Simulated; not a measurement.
# CH4FNSe: single points with varied inputs, part 2 of 2

Gaussian basis; the settings change from run to run.

### 6 B2PLYP/def2-TZVPP

Options: atoms shaken by 0.08 Å.

in.yaml reads:

```yaml
crystal:
  periodic: [false, false, false]
  atoms:
    - {symbol: N, position_ang: [0.023410, 1.257567, 0.038613]}
    - {symbol: C, position_ang: [0.323722, -0.078193, -0.072422]}
    - {symbol: F, position_ang: [1.265366, -0.523863, 0.862242]}
    - {symbol: Se, position_ang: [-1.223946, -1.093869, 0.127800]}
    - {symbol: H, position_ang: [-0.286156, 1.582037, -0.852780]}
    - {symbol: H, position_ang: [-0.611353, 1.609780, 0.780810]}
    - {symbol: H, position_ang: [0.787838, -0.358649, -1.002572]}
    - {symbol: H, position_ang: [-0.479892, -2.364753, 0.206460]}
basis:
  gaussian: {orbitals: def2-TZVPP}
hamiltonian: {xc: {name: B2PLYP}}
```

The run is started by

```
dft run in.yaml --threads 2 --pin off --events-out ev --progress --plain --max-ram 4352MiB
```

Standard output:

```text
Functional definition: B2PLYP
  name "B2PLYP"
  cite "Grimme, J. Chem. Phys. 124, 034108 (2006) doi:10.1063/1.2148954"
  cite "Becke, Phys. Rev. A 38, 3098 (1988) doi:10.1103/PhysRevA.38.3098"
  cite "Lee, Yang & Parr, Phys. Rev. B 37, 785 (1988) doi:10.1103/PhysRevB.37.785"
  parameter a = 0.53
  parameter c = 0.27
  exchange = (1 - a)*b88_x + a*exact_x
  correlation = (1 - c)*lyp_c + c*(mp2_os + mp2_ss)
1227 factors; integrals over basis functions are off by at most 9.3e-4 eV
mean field evaluation 1: about -70634.7295 eV, gradient 4.5e1 eV
mean field evaluation 2: about -70634.8512 eV, gradient 4.5e1 eV
mean field evaluation 4: about -70638.4607 eV, gradient 2.6e0 eV
mean field evaluation 8: about -70638.4821 eV, gradient 2.9e-1 eV
mean field evaluation 16: about -70638.4822 eV, gradient 1.1e-4 eV
mean field -70638.48223666 eV, -2595.9163417142 hartree, gradient 6.4e-6 eV, S^2 0.000000; 0 other end points of the search recorded, 0 dependent functions left out
12 core orbitals not correlated: weight in the atoms' cores, before any rotation towards them, 1.000 or more for the frozen orbitals, at most 0.000 for the correlated occupied ones
reference -70638.48237437 eV, -2595.9163467749 hartree; 18, 18 occupied and 167, 167 virtual orbitals, 1227 factors
second order -29.68327063 eV of doubles, -0.00000000 eV of singles
Total energy: -70646.49685744 eV, -2596.2108735953 hartree
```

It took 3.6 s on 2 threads of INTEL XEON PLATINUM 8581C at 2.10GHz, shared host; peak memory 0.46 GiB.

### 7 rPW86-PBE/aug-pcseg-2

Set apart from the defaults: density fitting with cc-pVTZ-jkfit.

in.yaml reads:

```yaml
crystal:
  periodic: [false, false, false]
  atoms:
    - {symbol: N, position_ang: [0.067667, 1.282960, -0.052268]}
    - {symbol: C, position_ang: [0.379926, -0.083823, -0.095163]}
    - {symbol: F, position_ang: [1.319100, -0.387309, 0.856361]}
    - {symbol: Se, position_ang: [-1.209812, -1.230278, 0.233382]}
    - {symbol: H, position_ang: [-0.233622, 1.653849, -0.939499]}
    - {symbol: H, position_ang: [-0.565917, 1.541761, 0.691117]}
    - {symbol: H, position_ang: [0.793343, -0.344742, -1.069094]}
    - {symbol: H, position_ang: [-0.458584, -2.489616, 0.319265]}
basis:
  gaussian: {orbitals: aug-pcseg-2, fitting: {mean_field: cc-pVTZ-jkfit}}
hamiltonian: {xc: {name: rPW86-PBE}}
```

The command is unchanged.

Standard output:

```text
Functional definition: rPW86-PBE
  name "rPW86-PBE"
  cite "Murray, Lee & Langreth, J. Chem. Theory Comput. 5, 2754 (2009) doi:10.1021/ct900365q"
  cite "Perdew, Burke & Ernzerhof, Phys. Rev. Lett. 77, 3865 (1996) doi:10.1103/PhysRevLett.77.3865"
  parent pbe
  exchange = rpw86_x
  correlation = pbe_c
564 factors; integrals over basis functions are off by at most 8.0e-1 eV
mean field evaluation 1: about -70683.7834 eV, gradient 7.5e1 eV
mean field evaluation 2: about -70608.7235 eV, gradient 1.6e2 eV
mean field evaluation 4: about -70694.1678 eV, gradient 1.4e1 eV
mean field evaluation 8: about -70694.6662 eV, gradient 2.1e-1 eV
mean field evaluation 16: about -70694.6680 eV, gradient 4.3e-5 eV
mean field -70694.66795458 eV, -2597.9811287638 hartree, gradient 4.3e-5 eV, S^2 0.000000; 0 other end points of the search recorded, 0 dependent functions left out
reference -70694.66810246 eV, -2597.9811341982 hartree; 30, 30 occupied and 259, 259 virtual orbitals, 564 factors
Total energy: -70694.66810246 eV, -2597.9811341982 hartree
```

Wall time 5.5 s (2 threads of INTEL XEON PLATINUM 8581C at 2.10GHz, shared host); peak memory 0.47 GiB.

### 8 B3LYP5/cc-pVDZ

in.yaml: that of step 7 with these lines changed.

```diff
@@ -12,3 +12,3 @@
 basis:
-  gaussian: {orbitals: aug-pcseg-2, fitting: {mean_field: cc-pVTZ-jkfit}}
-hamiltonian: {xc: {name: rPW86-PBE}}
+  gaussian: {orbitals: cc-pVDZ}
+hamiltonian: {xc: {name: B3LYP5}}
```

Same command.

Standard output:

```text
Functional definition: B3LYP5
  name "B3LYP5"
  cite "Stephens, Devlin, Chabalowski & Frisch, J. Phys. Chem. 98, 11623 (1994) doi:10.1021/j100096a001"
  cite "Becke, Phys. Rev. A 38, 3098 (1988) doi:10.1103/PhysRevA.38.3098"
  cite "Lee, Yang & Parr, Phys. Rev. B 37, 785 (1988) doi:10.1103/PhysRevB.37.785"
  cite "Vosko, Wilk & Nusair, Can. J. Phys. 58, 1200 (1980) doi:10.1139/p80-159"
  parameter a0 = 0.2
  parameter ax = 0.72
  parameter ac = 0.81
  exchange = (1 - a0 - ax)*slater_x + ax*b88_x + a0*exact_x
  correlation = (1 - ac)*vwn5_c + ac*lyp_c
892 factors; integrals over basis functions are off by at most 1.2e-3 eV
mean field evaluation 1: about -70647.9067 eV, gradient 4.8e1 eV
mean field evaluation 2: about -70643.2312 eV, gradient 6.5e1 eV
mean field evaluation 4: about -70652.2418 eV, gradient 2.2e0 eV
mean field evaluation 8: about -70652.3478 eV, gradient 1.5e-1 eV
mean field evaluation 16: about -70652.3478 eV, gradient 2.9e-5 eV
mean field -70652.34784961 eV, -2596.4258935917 hartree, gradient 2.9e-5 eV, S^2 0.000000; 0 other end points of the search recorded, 0 dependent functions left out
reference -70652.34805272 eV, -2596.4259010559 hartree; 30, 30 occupied and 59, 59 virtual orbitals, 892 factors
Total energy: -70652.34805272 eV, -2596.4259010559 hartree
```

It took 1.1 s on 2 threads of INTEL XEON PLATINUM 8581C at 2.10GHz, shared host.

### 9 B3LYP/def2-SVPD

This run has D3(BJ) dispersion, relativity set to scalar, high accuracy.

in.yaml: that of step 8 with these lines changed.

```diff
@@ -12,3 +12,5 @@
 basis:
-  gaussian: {orbitals: cc-pVDZ}
-hamiltonian: {xc: {name: B3LYP5}}
+  gaussian: {orbitals: def2-SVPD}
+hamiltonian: {xc: {name: B3LYP}, dispersion: d3bj, pseudopotentials: {relativity: scalar}}
+accuracy: high
+output: {forces: true}
```

The command is unchanged.

Standard output:

```text
Functional definition: B3LYP
  name "B3LYP"
  cite "Stephens, Devlin, Chabalowski & Frisch, J. Phys. Chem. 98, 11623 (1994) doi:10.1021/j100096a001"
  cite "Becke, Phys. Rev. A 38, 3098 (1988) doi:10.1103/PhysRevA.38.3098"
  cite "Lee, Yang & Parr, Phys. Rev. B 37, 785 (1988) doi:10.1103/PhysRevB.37.785"
  cite "Vosko, Wilk & Nusair, Can. J. Phys. 58, 1200 (1980) doi:10.1139/p80-159"
  parameter a0 = 0.2
  parameter ax = 0.72
  parameter ac = 0.81
  exchange = (1 - a0 - ax)*slater_x + ax*b88_x + a0*exact_x
  correlation = (1 - ac)*vwn_rpa_c + ac*lyp_c
2733 factors; integrals over basis functions are off by at most 4.8e-9 eV
mean field evaluation 1: about -71243.4876 eV, gradient 4.9e1 eV
mean field evaluation 2: about -71236.7504 eV, gradient 7.3e1 eV
mean field evaluation 4: about -71248.0694 eV, gradient 2.9e0 eV
mean field evaluation 8: about -71248.2079 eV, gradient 1.9e-1 eV
mean field evaluation 16: about -71248.2080 eV, gradient 8.1e-5 eV
mean field -71248.20802050 eV, -2618.3233509836 hartree, gradient 4.9e-8 eV, S^2 0.000000; 0 other end points of the search recorded, 0 dependent functions left out
the calculation of the forces begins
reference -71248.20806058 eV, -2618.3233524564 hartree; 30, 30 occupied and 106, 106 virtual orbitals, 2733 factors
Total energy: -71248.47427985 eV, -2618.3331358340 hartree
Relativity: scalar
Atom 0 at     0.067667     1.282960    -0.052268 Å, force     0.015479     0.018835    -0.003201 eV/Å
Atom 1 at     0.379926    -0.083823    -0.095163 Å, force    -0.061217     0.039178    -0.164653 eV/Å
Atom 2 at     1.319100    -0.387309     0.856361 Å, force     0.354703    -0.127477     0.333861 eV/Å
Atom 3 at    -1.209812    -1.230278     0.233382 Å, force    -0.317448    -0.067543     0.045791 eV/Å
Atom 4 at    -0.233622     1.653849    -0.939499 Å, force    -0.042522     0.160090    -0.201437 eV/Å
Atom 5 at    -0.565917     1.541761     0.691117 Å, force    -0.118334     0.135184     0.184936 eV/Å
Atom 6 at     0.793343    -0.344742    -1.069094 Å, force     0.103131    -0.050634    -0.200055 eV/Å
Atom 7 at    -0.458584    -2.489616     0.319265 Å, force     0.066208    -0.107633     0.004759 eV/Å
Dipole moment:    -0.202219     0.178158    -0.332183 e Å
```

Wall time 6.5 s (2 threads of INTEL XEON PLATINUM 8581C at 2.10GHz, shared host); peak memory 0.67 GiB.

Largest force 0.504 eV/Å, dipole 2.05 D.

### 10 B97M-V/def2-mTZVPP

in.yaml: that of step 9 with these lines changed.

```diff
@@ -12,5 +12,3 @@
 basis:
-  gaussian: {orbitals: def2-SVPD}
-hamiltonian: {xc: {name: B3LYP}, dispersion: d3bj, pseudopotentials: {relativity: scalar}}
-accuracy: high
-output: {forces: true}
+  gaussian: {orbitals: def2-mTZVPP}
+hamiltonian: {xc: {name: B97M-V}}
```

The command is unchanged.

Standard output:

```text
Functional definition: B97M-V
  name "B97M-V"
  cite "Mardirossian & Head-Gordon, J. Chem. Phys. 142, 074111 (2015) doi:10.1063/1.4907719"
  cite "Becke, J. Chem. Phys. 107, 8554 (1997) doi:10.1063/1.475007"
  cite "Vydrov & Van Voorhis, J. Chem. Phys. 133, 244103 (2010) doi:10.1063/1.3521275"
  # Of w^i u^j: cxij and so on, Table III.
  parameter cx00 = 1.000
  parameter cx01 = 1.308
  parameter cx02 = 1.901
  parameter cx10 = 0.416
  parameter cx11 = 3.070
  parameter css00 = 1.000
  parameter css02 = -1.855
  parameter css10 = -5.668
  parameter css32 = -20.497
  parameter css42 = -20.364
  parameter cos00 = 1.000
  parameter cos01 = 1.573
  parameter cos03 = -6.298
  parameter cos10 = 2.535
  parameter cos32 = -6.427
  parameter b = 6.0
  parameter c = 0.01
  gx(w, u) = cx00 + cx01*u + cx02*u^2 + (cx10 + cx11*u)*w
  gss(w, u) = css00 + css02*u^2 + css10*w + (css32*w^3 + css42*w^4)*u^2
  gos(w, u) = cos00 + cos01*u + cos03*u^3 + cos10*w + cos32*w^3*u^2
  exchange = spin_sum(e_x_unif_s*gx(b97_w, b97_u_x))
  correlation = spin_sum(e_c_pw_mod_same_spin*gss(b97_w, b97_u_same))
      + integral(e_c_pw_mod_opposite_spin*gos(b97_w_opposite, b97_u_opposite)) + vv10(b, c)
1092 factors; their error is unknown
mean field evaluation 1: about -70641.6632 eV, gradient 5.4e1 eV
mean field evaluation 2: about -70630.0088 eV, gradient 8.7e1 eV
mean field evaluation 4: about -70647.2313 eV, gradient 4.8e0 eV
mean field evaluation 8: about -70647.2344 eV, gradient 2.7e-1 eV
mean field evaluation 16: about -70647.2346 eV, gradient 3.9e-5 eV
mean field -70647.23458908 eV, -2596.2379847332 hartree, gradient 3.9e-5 eV, S^2 0.000000; 0 other end points of the search recorded, 0 dependent functions left out
reference -70647.23462994 eV, -2596.2379862348 hartree; 30, 30 occupied and 93, 93 virtual orbitals, 1092 factors
Total energy: -70647.23462994 eV, -2596.2379862348 hartree
```

Run time: 2.9 s. Hardware: 2 threads of INTEL XEON PLATINUM 8581C at 2.10GHz, shared host.

### 11 The runs in one table

| level | charge | multiplicity | geometry | functions | energy (eV) | time |
| --- | --- | --- | --- | --- | --- | --- |
| wB97X-V/def2-TZVPP | 0 | 1 | relaxed | 197 | -70653.054 | 6 s |
| CAM-B3LYP/STO-3G | 0 | 1 | relaxed | 37 | -69858.643 | 0.6 s |
| PBE0/def2-mTZVPP | 0 | 1 | shaken, point charge | 123 | -70644.973 | 5.5 s |
| r2SCAN0/ANO-RCC-VTZP | 0 | 1 | relaxed | 189 | -71431.349 | 10 s |
| B2PLYP/def2-TZVPP | 0 | 1 | shaken | 197 | -70646.497 | 3.6 s |
| rPW86-PBE/aug-pcseg-2 | 0 | 1 | relaxed | 289 | -70694.668 | 5.5 s |
| B3LYP5/cc-pVDZ | 0 | 1 | relaxed | 89 | -70652.348 | 1.1 s |
| B3LYP/def2-SVPD | 0 | 1 | relaxed | 136 | -71248.474 | 6.5 s |
| B97M-V/def2-mTZVPP | 0 | 1 | relaxed | 123 | -70647.235 | 2.9 s |

### 12 Outcome

This closing draws on all 2 parts.

| quantity | value |
| --- | --- |
| runs | 9 |
| quickest | CAM-B3LYP/STO-3G, 0.6 s |
| slowest | r2SCAN0/ANO-RCC-VTZP, 10 s |
| spread of total energies, same state and geometry | 1572.7 eV |
| dipole, same state and geometry | 1.15 to 2.05 D |

What this shows: r2SCAN0/ANO-RCC-VTZP took 17 times as long as CAM-B3LYP/STO-3G. The jobs differ in tasks and options as well as level. The totals spread over 1573 eV; they can't be compared across methods or bases. Some of these runs are scalar-relativistic and others not, which shifts the totals of all-electron atoms past neon by eV; core potentials, where a basis has them, take the core out of the total altogether. At the PBE0-D4/def2-TZVP geometry and in the same state, runs without warnings or point charges leave forces up to 2.18 eV/Å (CAM-B3LYP/STO-3G). At that geometry and state the dipole changes by 79 % between the lowest and highest value.

Hardware used for the timed runs behind this: 2 threads of Intel Xeon Platinum 8581C. The machines were shared, and the program was a development build.
